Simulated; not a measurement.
# CO2 on P (001), part 2 of 4

Aim: for P, find where and how strongly CO2 adsorbs.

DFT PBE+D3(BJ), scalar-relativistic, plane waves, PAW.

## (3) Start: CO2, hollow (nearest P)

Changes to input.yaml since step 2:

```diff
@@ -18,5 +18,5 @@
     - { symbol: P, position: [0.6711707321, 0.6886725881, 0.5372971633] }
-    - { symbol: O, position: [0.1711707321, 0.6886725881, 0.6283793796] }
-    - { symbol: C, position: [0.1283832947, 0.482927833, 0.6486198721] }
-    - { symbol: O, position: [0.0855958574, 0.277183078, 0.6688603646] }
+    - { symbol: O, position: [0.5045040654, 0.0220059214, 0.591790797] }
+    - { symbol: C, position: [0.5802811921, -0.1232317206, 0.6120312895] }
+    - { symbol: O, position: [0.6560583188, -0.2684693627, 0.632271782] }
 basis:
```

The run is started by

```
$ dft run input.yaml --threads 2 --pin off --max-ram 5120MiB --backend cpu --events-out ev --progress --plain --runs-dir out
```

Standard output:

```text
Warning: RAYON_NUM_THREADS=2 ignored (pool sized by the plan → 2); use --threads N
[... 10 set-up lines as earlier in the session ...]
Crystal: 15 atoms, lattice volume = 869.940 Å³
Basis set: ecut = 420 eV, 16931 PW (Γ), exchange–correlation on 90×72×360 points (8 copies of the dense FFT grid, shifted against one another)
Bands: 53, of which v1, the nominal top of the filled ones, is band 38 counted from 1 (37 counted from 0)
[... 2 set-up lines as earlier in the session ...]
k-points: 16 of 30 (time reversal used)
[... 10 set-up lines as earlier in the session ...]
SCF iter   1: F=—  HF=-10451.899763 eV  |F-HF|=—  |Δ(HF+E_count)|=         —  Δρ=3.54e-3  dr2=4.78e-1  ethr=1.77e-3  p=0.141 e·Å  D=2.94e-2 V/Å  ΔV_dip=-0.76 eV  dr2_dipole=8.30e-2  V_vac-E_F(+/−)=5.01/5.76 eV  ⟨swp⟩=10.7  Hψ=5299  notcnv=0  defer=17
efield: sawtooth ramp at fractional position 0.9616 (placed from the atoms, in the widest stretch of the axis that holds none; the zero of the levels goes with the place), width 0.0400; the density the first Hamiltonian is built on has a dipole p = 0.141 e·Å; the dipole correction subtracts the counter field D = 2.94e-2 V/Å, which shifts the + side's vacuum level by -0.76 eV against the − side's; the planar-averaged density in the ramp window peaks in size at 1.0e-6 e/Å³
preconditioner: auto → LDOS  [metal: Δε(μ)=0.027 eV  Ē_g=8.928 eV  σ=0.100 eV  W_gap=0.15  n_scr=86 (ndim 8)  ℏωp=10.7 eV  f_vac=0.633  D(μ)=9.25/eV (n_scr^D=40)  β→1.0]
SCF iter   2: F=—  HF=-10451.873057 eV  |F-HF|=—  |Δ(HF+E_count)|=   2.67e-2  Δρ=2.04e-3  dr2=4.98e-2  ethr=6.29e-4  p=0.123 e·Å  D=2.55e-2 V/Å  ΔV_dip=-0.66 eV  dr2_dipole=1.87e-3  V_vac-E_F(+/−)=4.78/5.44 eV  ⟨swp⟩=3.2  Hψ=1681  notcnv=0  defer=118
SCF iter   3: F=—  HF=-10451.866937 eV  |F-HF|=—  |Δ(HF+E_count)|=   6.12e-3  Δρ=1.23e-3  dr2=2.91e-2  ethr=6.55e-5  p=0.127 e·Å  D=2.64e-2 V/Å  ΔV_dip=-0.68 eV  dr2_dipole=1.66e-3  V_vac-E_F(+/−)=4.79/5.47 eV  ⟨swp⟩=2.0  Hψ=1339  notcnv=0  defer=118
SCF iter   4: F=—  HF=-10451.863505 eV  |F-HF|=—  |Δ(HF+E_count)|=   3.43e-3  Δρ=4.44e-4  dr2=9.22e-3  ethr=3.83e-5  p=0.133 e·Å  D=2.77e-2 V/Å  ΔV_dip=-0.71 eV  dr2_dipole=1.27e-3  V_vac-E_F(+/−)=4.74/5.46 eV  ⟨swp⟩=2.0  Hψ=1009  notcnv=0  defer=118
SCF iter   5: F=—  HF=-10451.862792 eV  |F-HF|=—  |Δ(HF+E_count)|=   7.13e-4  Δρ=1.67e-4  dr2=7.25e-4  ethr=1.21e-5  p=0.133 e·Å  D=2.76e-2 V/Å  ΔV_dip=-0.71 eV  dr2_dipole=5.42e-5  V_vac-E_F(+/−)=4.72/5.43 eV  ⟨swp⟩=2.0  Hψ=999  notcnv=0  defer=79
SCF iter   6: F=—  HF=-10451.862774 eV  |F-HF|=—  |Δ(HF+E_count)|=   1.87e-5  Δρ=5.12e-5  dr2=5.04e-5  ethr=9.53e-7  p=0.134 e·Å  D=2.79e-2 V/Å  ΔV_dip=-0.72 eV  dr2_dipole=7.17e-7  V_vac-E_F(+/−)=4.71/5.43 eV  ⟨swp⟩=2.0  Hψ=1161  notcnv=0  defer=79
SCF iter   7: F=-10451.862778 eV  HF=-10451.862783 eV  |F-HF|=5.08e-6  |Δ(HF+E_count)|=   9.79e-6  Δρ=2.25e-5  dr2=9.57e-6  ethr=2.96e-8  p=0.135 e·Å  D=2.80e-2 V/Å  ΔV_dip=-0.72 eV  dr2_dipole=6.66e-8  V_vac-E_F(+/−)=4.71/5.43 eV  ⟨swp⟩=25.5  Hψ=10852  notcnv=0
SCF 1 converged in 7 iterations: F = -10451.862778 eV  dr2 = 9.57e-6
relax step   1: F+E_penalty+E_count = -10451.86277827 eV  Δ(F+E_penalty+E_count) = +0.000e0 eV  max|allowed force component| = 2.653e0 eV/Å  Δτ_max = 0.0000 Å  (7 SCF iters, dr2 threshold 2.25e-5 eV, accepted)
[... from here on, the SCF cycles and remarks between the steps are left out ...]
relax step   2: F+E_penalty+E_count = -10452.65134194 eV  Δ(F+E_penalty+E_count) = -7.886e-1 eV  max|allowed force component| = 8.920e-1 eV/Å  Δτ_max = 0.1947 Å  (7 SCF iters, dr2 threshold 1.00e-4 eV, accepted)
relax step   3: F+E_penalty+E_count = -10452.93253005 eV  Δ(F+E_penalty+E_count) = -2.812e-1 eV  max|allowed force component| = 4.642e-1 eV/Å  Δτ_max = 0.1949 Å  (7 SCF iters, dr2 threshold 4.97e-5 eV, accepted)
relax step   4: F+E_penalty+E_count = -10453.05322390 eV  Δ(F+E_penalty+E_count) = -1.207e-1 eV  max|allowed force component| = 4.388e-1 eV/Å  Δτ_max = 0.1938 Å  (8 SCF iters, dr2 threshold 2.44e-5 eV, accepted)
relax step   5: F+E_penalty+E_count = -10453.12058290 eV  Δ(F+E_penalty+E_count) = -6.736e-2 eV  max|allowed force component| = 2.983e-1 eV/Å  Δτ_max = 0.2000 Å  (7 SCF iters, dr2 threshold 5.21e-5 eV, accepted)
relax step   6: F+E_penalty+E_count = -10453.16727146 eV  Δ(F+E_penalty+E_count) = -4.669e-2 eV  max|allowed force component| = 3.318e-1 eV/Å  Δτ_max = 0.1971 Å  (8 SCF iters, dr2 threshold 4.11e-5 eV, accepted)
relax step   7: F+E_penalty+E_count = -10453.17496530 eV  Δ(F+E_penalty+E_count) = -7.694e-3 eV  max|allowed force component| = 6.320e-1 eV/Å  Δτ_max = 0.1942 Å  (7 SCF iters, dr2 threshold 5.09e-5 eV, accepted)
relax step   8: F+E_penalty+E_count = -10453.20258585 eV  Δ(F+E_penalty+E_count) = -2.762e-2 eV  max|allowed force component| = 3.182e-1 eV/Å  Δτ_max = 0.0940 Å  (5 SCF iters, dr2 threshold 1.00e-4 eV, accepted)
relax step   9: F+E_penalty+E_count = -10453.22692962 eV  Δ(F+E_penalty+E_count) = -2.434e-2 eV  max|allowed force component| = 2.349e-1 eV/Å  Δτ_max = 0.2000 Å  (7 SCF iters, dr2 threshold 2.57e-5 eV, accepted)
relax step  10: F+E_penalty+E_count = -10453.25649390 eV  Δ(F+E_penalty+E_count) = -2.956e-2 eV  max|allowed force component| = 3.047e-1 eV/Å  Δτ_max = 0.1945 Å  (8 SCF iters, dr2 threshold 1.40e-5 eV, accepted)
relax step  11: F+E_penalty+E_count = -10453.30838249 eV  Δ(F+E_penalty+E_count) = -5.189e-2 eV  max|allowed force component| = 2.678e-1 eV/Å  Δτ_max = 0.1945 Å  (7 SCF iters, dr2 threshold 5.06e-5 eV, accepted)
relax step  12: F+E_penalty+E_count = -10453.31336590 eV  Δ(F+E_penalty+E_count) = -4.983e-3 eV  max|allowed force component| = 4.475e-1 eV/Å  Δτ_max = 0.1966 Å  (6 SCF iters, dr2 threshold 5.54e-5 eV, accepted)
relax step  13: F+E_penalty+E_count = -10453.34054056 eV  Δ(F+E_penalty+E_count) = -2.717e-2 eV  max|allowed force component| = 9.230e-2 eV/Å  Δτ_max = 0.1168 Å  (6 SCF iters, dr2 threshold 1.00e-4 eV, accepted)
relax step  14: F+E_penalty+E_count = -10453.34388504 eV  Δ(F+E_penalty+E_count) = -3.344e-3 eV  max|allowed force component| = 9.140e-2 eV/Å  Δτ_max = 0.0451 Å  (8 SCF iters, accepted)
relax step  15: F+E_penalty+E_count = -10453.34520550 eV  Δ(F+E_penalty+E_count) = -1.320e-3 eV  max|allowed force component| = 9.439e-2 eV/Å  Δτ_max = 0.0611 Å  (8 SCF iters, accepted)
relax step  16: F+E_penalty+E_count = -10453.34582671 eV  Δ(F+E_penalty+E_count) = -6.212e-4 eV  max|allowed force component| = 7.712e-2 eV/Å  Δτ_max = 0.0384 Å  (6 SCF iters, dr2 threshold 8.74e-6 eV, accepted)
relax step  17: F+E_penalty+E_count = -10453.34604320 eV  Δ(F+E_penalty+E_count) = -2.165e-4 eV  max|allowed force component| = 6.328e-2 eV/Å  Δτ_max = 0.0191 Å  (5 SCF iters, dr2 threshold 3.97e-6 eV, accepted)
relax step  18: F+E_penalty+E_count = -10453.34652671 eV  Δ(F+E_penalty+E_count) = -4.835e-4 eV  max|allowed force component| = 2.125e-2 eV/Å  Δτ_max = 0.0899 Å  (8 SCF iters, dr2 threshold 2.67e-6 eV, accepted)
relax step  19: F+E_penalty+E_count = -10453.34652670 eV  Δ(F+E_penalty+E_count) = +3.714e-9 eV  max|allowed force component| = 2.116e-2 eV/Å  Δτ_max = 0.0000 Å  (2 SCF iters, accepted)
relax step  20: F+E_penalty+E_count = -10453.34663916 eV  Δ(F+E_penalty+E_count) = -1.125e-4 eV  max|allowed force component| = 1.006e-2 eV/Å  Δτ_max = 0.0440 Å  (7 SCF iters, accepted)
relax step  21: F+E_penalty+E_count = -10453.34684553 eV  Δ(F+E_penalty+E_count) = -2.064e-4 eV  max|allowed force component| = 3.412e-2 eV/Å  Δτ_max = 0.0904 Å  (10 SCF iters, accepted)
relax step  22: F+E_penalty+E_count = -10453.34674068 eV  Δ(F+E_penalty+E_count) = +1.049e-4 eV  max|allowed force component| = 1.326e-1 eV/Å  Δτ_max = 0.1782 Å  (10 SCF iters, rejected (line search))
relax step  23: F+E_penalty+E_count = -10453.34716506 eV  Δ(F+E_penalty+E_count) = -3.195e-4 eV  max|allowed force component| = 3.905e-2 eV/Å  Δτ_max = 0.0876 Å  (9 SCF iters, accepted)
relax step  24: F+E_penalty+E_count = -10453.34737217 eV  Δ(F+E_penalty+E_count) = -2.071e-4 eV  max|allowed force component| = 4.973e-2 eV/Å  Δτ_max = 0.0999 Å  (8 SCF iters, dr2 threshold 1.53e-6 eV, accepted)
relax step  25: F+E_penalty+E_count = -10453.34753639 eV  Δ(F+E_penalty+E_count) = -1.642e-4 eV  max|allowed force component| = 4.618e-2 eV/Å  Δτ_max = 0.0939 Å  (9 SCF iters, dr2 threshold 2.47e-6 eV, accepted)
relax step  26: F+E_penalty+E_count = -10453.34773558 eV  Δ(F+E_penalty+E_count) = -1.992e-4 eV  max|allowed force component| = 3.688e-2 eV/Å  Δτ_max = 0.1238 Å  (8 SCF iters, dr2 threshold 1.84e-6 eV, accepted)
relax step  27: F+E_penalty+E_count = -10453.34805281 eV  Δ(F+E_penalty+E_count) = -3.172e-4 eV  max|allowed force component| = 7.385e-2 eV/Å  Δτ_max = 0.1598 Å  (10 SCF iters, accepted)
relax step  28: F+E_penalty+E_count = -10453.34830070 eV  Δ(F+E_penalty+E_count) = -2.479e-4 eV  max|allowed force component| = 1.663e-1 eV/Å  Δτ_max = 0.1947 Å  (7 SCF iters, dr2 threshold 3.48e-6 eV, accepted)
relax step  29: F+E_penalty+E_count = -10453.34901283 eV  Δ(F+E_penalty+E_count) = -7.121e-4 eV  max|allowed force component| = 9.890e-2 eV/Å  Δτ_max = 0.0389 Å  (6 SCF iters, dr2 threshold 2.77e-5 eV, accepted)
relax step  30: F+E_penalty+E_count = -10453.35020733 eV  Δ(F+E_penalty+E_count) = -1.194e-3 eV  max|allowed force component| = 8.743e-2 eV/Å  Δτ_max = 0.1942 Å  (7 SCF iters, dr2 threshold 3.46e-6 eV, accepted)
relax step  31: F+E_penalty+E_count = -10453.35013339 eV  Δ(F+E_penalty+E_count) = +7.394e-5 eV  max|allowed force component| = 3.341e-1 eV/Å  Δτ_max = 0.1944 Å  (9 SCF iters, dr2 threshold 2.70e-6 eV, rejected (line search))
relax step  32: F+E_penalty+E_count = -10453.35020739 eV  Δ(F+E_penalty+E_count) = -6.403e-8 eV  max|allowed force component| = 8.726e-2 eV/Å  Δτ_max = 0.0000 Å  (8 SCF iters, accepted)
relax step  33: F+E_penalty+E_count = -10453.35018462 eV  Δ(F+E_penalty+E_count) = +2.277e-5 eV  max|allowed force component| = 3.287e-1 eV/Å  Δτ_max = 0.1949 Å  (7 SCF iters, dr2 threshold 5.95e-6 eV, rejected (line search))
relax step  34: F+E_penalty+E_count = -10453.35112663 eV  Δ(F+E_penalty+E_count) = -9.192e-4 eV  max|allowed force component| = 1.190e-1 eV/Å  Δτ_max = 0.0935 Å  (10 SCF iters, accepted)
relax step  35: F+E_penalty+E_count = -10453.35171919 eV  Δ(F+E_penalty+E_count) = -5.926e-4 eV  max|allowed force component| = 2.193e-1 eV/Å  Δτ_max = 0.0967 Å  (6 SCF iters, dr2 threshold 1.41e-5 eV, accepted)
relax step  36: F+E_penalty+E_count = -10453.35300993 eV  Δ(F+E_penalty+E_count) = -1.291e-3 eV  max|allowed force component| = 1.396e-1 eV/Å  Δτ_max = 0.0587 Å  (5 SCF iters, dr2 threshold 4.81e-5 eV, accepted)
relax step  37: F+E_penalty+E_count = -10453.35390867 eV  Δ(F+E_penalty+E_count) = -8.987e-4 eV  max|allowed force component| = 3.041e-1 eV/Å  Δτ_max = 0.1501 Å  (7 SCF iters, dr2 threshold 7.90e-6 eV, accepted)
relax step  38: F+E_penalty+E_count = -10453.35487411 eV  Δ(F+E_penalty+E_count) = -9.654e-4 eV  max|allowed force component| = 3.396e-1 eV/Å  Δτ_max = 0.0878 Å  (6 SCF iters, dr2 threshold 3.75e-5 eV, accepted)
relax step  39: F+E_penalty+E_count = -10453.35771868 eV  Δ(F+E_penalty+E_count) = -2.845e-3 eV  max|allowed force component| = 1.517e-2 eV/Å  Δτ_max = 0.0839 Å  (5 SCF iters, dr2 threshold 1.00e-4 eV, accepted)
relax step  40: F+E_penalty+E_count = -10453.35775451 eV  Δ(F+E_penalty+E_count) = -3.582e-5 eV  max|allowed force component| = 1.503e-2 eV/Å  Δτ_max = 0.0000 Å  (5 SCF iters, accepted)
relax step  41: F+E_penalty+E_count = -10453.35858632 eV  Δ(F+E_penalty+E_count) = -8.318e-4 eV  max|allowed force component| = 1.113e-1 eV/Å  Δτ_max = 0.0877 Å  (8 SCF iters, accepted)
relax step  42: F+E_penalty+E_count = -10453.35812969 eV  Δ(F+E_penalty+E_count) = +4.566e-4 eV  max|allowed force component| = 3.055e-1 eV/Å  Δτ_max = 0.0923 Å  (6 SCF iters, dr2 threshold 1.22e-5 eV, rejected (line search))
relax step  43: F+E_penalty+E_count = -10453.35662662 eV  Δ(F+E_penalty+E_count) = +1.960e-3 eV  max|allowed force component| = 1.476e-1 eV/Å  Δτ_max = 0.0462 Å  (8 SCF iters, rejected (line search))
relax step  44: F+E_penalty+E_count = -10453.35902478 eV  Δ(F+E_penalty+E_count) = -4.385e-4 eV  max|allowed force component| = 4.874e-3 eV/Å  Δτ_max = 0.0224 Å  (8 SCF iters, accepted)
WARN: The output density's exchange-correlation potential varies sharply where the density is thin. Do not read a vacuum level from v_tot or v_xc, or from such a field of the output density. On a cell that repeats whose density bears no net charge and no dipole along the vacuum's axis use v_es (v_loc + v_h of the components); under efield.dipole_correction with no amplitude use v_es + v_field, which holds any external_charges[].barrier, or the levels of the report's work_function block, which leave it out; under a non-zero efield.amplitude the vacuum is tilted and has no level; on a cell that repeats and bears such a dipole with no correction it is tilted too, and efield.dipole_correction with no amplitude gives each side of its ramp a level where efield: is served; in a cell that repeats whose density bears a net charge (total_charge, or a fill off its count) it is curved and has none; of a slab under crystal.periodic whose density bears no net charge use v_es, which has a level on each side, short of where the two are joined; of another it falls or rises all the way out and has none; of a slab beside external_charges read slab_vacuum_level instead, which it has where they leave it neutral. The grid or the basis barely resolves most such structure, and the values can differ between equally converged runs; as a rule a tighter scf.convergence.dr2_threshold does not remove it. Where the density itself ripples (under the LDA too) a higher basis.ecutwfc lessens it. The files hold the spikes' plane waves up to the density's cutoff. Files: v_tot_of_output_density and the like, and their columns of v_z.tsv (output.write_potential); v_xc_of_output_density and the like, and their columns of v_comp_z.tsv (output.write_potential_components). Measured: with its Gaussian average of σ = 0.25 Å subtracted twice, the exchange-correlation potential is over 0.1 eV at 564 of the grid points where the equally averaged density (valence and model cores) is under 1e-3 e/Å³, and 0.581 eV at the most among them, at an averaged density of 9.9e-4 e/Å³. The input density's (outcome.potential() and, of a run that writes arrays, v_tot and v_xc) is over 0.1 eV, so measured, at 551 points of its own thin density, 0.582 eV at the most. See output.write_potential in the manual, Limitations
SCF converged after 8 iterations
Free energy (F): -10453.359025 eV
Harris-Foulkes:  -10453.359025 eV  (|F-HF|=3.56e-9)
Internal energy: -10453.328566 eV  (E = F + TS)
E sigma→0 (E₀):  -10453.343795 eV
Entropy (-TS):   -0.030459 eV (-2.031 meV/atom)
Fermi energy:    -1.317815 eV
Dipole field:    D = 0.032570 V/Å  (p = 0.156582 e·Å, saw-weighted, corrected)
Work function:   Φ+ = 4.5106 eV   Φ− = 5.3474 eV
Levels:          The Fermi level and band energies are counted from a zero that moves with the ramp; work functions are not
--- Per-component energies (eV) ---
  E_band       = -667.874616
  E_kinetic    = 1273.328230
  E_local      = -31545.625849  (includes V_loc(G=0)·N_el)
  E_nonlocal   = 529.982004
  E_hartree    = 15104.067977
  E_xc         = -925.090060
  E_vxc        = -965.689309  (∫ρ·V_xc dr)
  E_paw        = -7247.151816  (= ΣΔE_a)
  E_vpaw       = -168.565489  (= ΣTr[D̂ρ^β])
  E_aug_tail   = 0.004927  (compensation charges beyond the density's cutoff)
  E_efield     = 0.002550  (sawtooth field / dipole correction)
  E_vefield    = 0.562716  (∫n·V_field dr)
  E_ewald      = 12360.724669
  E_disp       = -3.571198  (pairwise vdW)
  E_smearing   = -0.030459  (= −TS)
  E_closure    = -0.000000  (closes the sum)
  Σ components = -10453.359025   (vs F -10453.359025, Δ=0.00e0)
--- Forces (eV/Å), atoms counted from 1 ---
  atom   1  P      0.02143357    -0.10231588     0.79583957
  atom   2  P      0.00540148    -0.09970384     0.79410510
  atom   3  P     -0.01791727    -0.21324111    -1.30613058
  atom   4  P     -0.01279887    -0.25674277    -1.32626085
  atom   5  P     -0.01388544     0.30561283     0.50775530
  atom   6  P      0.01705020     0.36639026     0.52847876
  atom   7  P     -0.00022613     0.00177652    -0.00066174
  atom   8  P      0.00043457     0.00243734     0.00196418
  atom   9  P      0.00002611    -0.00084209    -0.00008968
  atom  10  P      0.00063570    -0.00164959     0.00101984
  atom  11  P     -0.00047699     0.00213821     0.00332128
  atom  12  P      0.00009730    -0.00063760     0.00115382
  atom  13  O      0.00358355    -0.00131778    -0.00129236
  atom  14  C     -0.00019040     0.00297001     0.00487444
  atom  15  O     -0.00316674    -0.00486048    -0.00406856
  max |Σ_I F_I| component: 1.40e-5 eV/Å
--- Band table (eV; the first three rows and the last of 16) ---
  k-point 0: bands = ["-25.9259", "-24.9338", "-17.2232", "-14.9237", "-14.2214", "-14.0752", "-13.6002", "-12.7972", "-11.5432", "-11.2564", "-10.9437", "-10.7192", "-10.6581", "-9.6315", "-9.5531", "-9.5032", "-9.4443", "-8.6428", "-7.6816", "-7.5915", "-7.0290", "-6.2683", "-6.0161", "-5.9418", "-5.8783", "-5.2432", "-5.2209", "-4.7500", "-4.5966", "-4.2879", "-4.0206", "-3.8679", "-3.8136", "-3.2121", "-3.2013", "-2.3237", "-1.7117", "-1.3046", "-1.1203", "-1.1170", "-0.2313", "0.6536", "0.7790", "0.7966", "0.9710", "1.3371", "1.3655", "1.6525", "1.8277", "1.9244", "2.1171", "2.4783", "2.6333"]
[... 3 lines left out ...]
--- Relaxed structure (44 steps of the walk, 39 accepted, 0 SCFs on fresh bases) ---
  F+E_penalty+E_count = -10453.35902478 eV   max|allowed force component| = 4.874e-3 eV/Å
  atoms:
    - { symbol: P, position: [0.44680982710000006, 0.7872393084000001, 0.33085420440000013] }
    - { symbol: P, position: [0.9468098271000001, 0.7872393084000001, 0.33085420440000013] }
    - { symbol: P, position: [0.19680982710000003, 0.7872393084000001, 0.3886257406000001] }
    - { symbol: P, position: [0.6968098271000001, 0.7872393084000001, 0.3886257406000001] }
    - { symbol: P, position: [0.30319017290000005, 0.21276069160000002, 0.41194971540000014] }
    - { symbol: P, position: [0.8031901729000003, 0.21276069160000002, 0.41194971540000014] }
    - { symbol: P, position: [0.035170596390490035, 0.1400434331393371, 0.4711490162083949] }
    - { symbol: P, position: [0.5349765317824792, 0.14031431260579275, 0.47099880670578625] }
    - { symbol: P, position: [0.4171118218014752, 0.6634214681349956, 0.4650673580116615] }
    - { symbol: P, position: [0.9158776167248683, 0.6608757009406323, 0.4646051767270693] }
    - { symbol: P, position: [0.13306125929673898, 0.5305312027018442, 0.5174726236987268] }
    - { symbol: P, position: [0.6338222552160944, 0.5307605596201203, 0.517616760825086] }
    - { symbol: O, position: [0.4932085131673937, -0.026643169238944574, 0.6060791750475879] }
    - { symbol: C, position: [0.4435378752283172, -0.22209588520816906, 0.6301166613077744] }
    - { symbol: O, position: [0.3942700460071077, -0.4160921957014517, 0.654432798109306] }
```

It took 40 min on 2 threads of Arm Neoverse V1, shared host; peak memory 1.5 GiB.

Step by step:

| step | energy from step 1 (eV/cell) | largest force component (eV/Å) |
| --- | --- | --- |
| 1 | 0.0000 | 2.6526 |
| 2 | -0.7886 | 0.8920 |
| 3 | -1.0698 | 0.4642 |
| 4 | -1.1904 | 0.4388 |
| 5 | -1.2578 | 0.2983 |
| 6 | -1.3045 | 0.3318 |
| 7 | -1.3122 | 0.6320 |
| 8 | -1.3398 | 0.3182 |
| 9 | -1.3642 | 0.2349 |
| 10 | -1.3937 | 0.3047 |
| 11 | -1.4456 | 0.2678 |
| 12 | -1.4506 | 0.4475 |
| 13 | -1.4778 | 0.0923 |
| 14 | -1.4811 | 0.0914 |
| 15 | -1.4824 | 0.0944 |
| 16 | -1.4830 | 0.0771 |
| 17 | -1.4833 | 0.0633 |
| 18 | -1.4837 | 0.0213 |
| 19 | -1.4837 | 0.0212 |
| 20 | -1.4839 | 0.0101 |
| 21 | -1.4841 | 0.0341 |
| 22 | -1.4840 | 0.1326 |
| 23 | -1.4844 | 0.0391 |
| 24 | -1.4846 | 0.0497 |
| 25 | -1.4848 | 0.0462 |
| 26 | -1.4850 | 0.0369 |
| 27 | -1.4853 | 0.0739 |
| 28 | -1.4855 | 0.1663 |
| 29 | -1.4862 | 0.0989 |
| 30 | -1.4874 | 0.0874 |
| 31 | -1.4874 | 0.3341 |
| 32 | -1.4874 | 0.0873 |
| 33 | -1.4874 | 0.3287 |
| 34 | -1.4883 | 0.1190 |
| 35 | -1.4889 | 0.2193 |
| 36 | -1.4902 | 0.1396 |
| 37 | -1.4911 | 0.3041 |
| 38 | -1.4921 | 0.3396 |
| 39 | -1.4949 | 0.0152 |
| 40 | -1.4950 | 0.0150 |
| 41 | -1.4958 | 0.1113 |
| 42 | -1.4954 | 0.3055 |
| 43 | -1.4938 | 0.1476 |
| 44 | -1.4962 | 0.0049 |

Step 1 is the start. Steps 22, 31, 33, 42, 43 were tried and not accepted.

This gives work function 4.51 eV (top face), 5.35 eV (bottom face); dipole along +c 0.157 e·Å per cell.

Density in a lattice plane of the grid's cell (edges 6.65 and 25.69 Å, at 0.778 of the third edge), which holds P and C.

Ten even steps from '0' (0.00 e/Å³) to '9' (0.94 e/Å³):
```
000000
000000
000000
000000
000000
000000
003900
002500
000000
212312
614614
234234
747747
503503
000000
000000
000000
000000
000000
000000
```
Columns run along the first of these edges and rows up along the second, over one cell in 6 and 20 even steps from the bottom left corner. Atoms in the plane (fractional): P at (0.45, 0.33), P at (0.95, 0.33), P at (0.20, 0.39), P at (0.70, 0.39), C at (0.44, 0.63).

ELF in the same plane.

Ten even steps from '0' (0.00) to '9' (0.93):
```
000000
000000
000000
000000
000000
001100
005700
004600
060052
545544
816816
216216
668668
919919
402402
000000
000000
000000
000000
000000
```
Columns run along the first of these edges and rows up along the second, over one cell in 6 and 20 even steps from the bottom left corner. Atoms in the plane (fractional): P at (0.45, 0.33), P at (0.95, 0.33), P at (0.20, 0.39), P at (0.70, 0.39), C at (0.44, 0.63).

Both are smooth fields of the valence electrons: close to the nuclei they are not physical.

The highest ELF values outside the cores: 0.98 beside P, off the lines to its neighbours, 1.0 Å from P; 0.90 on the P–P line, 0.8 Å from P; 0.88 beside O, off the lines to its neighbours, 0.6 Å from O.

[end of part 2 of 4]
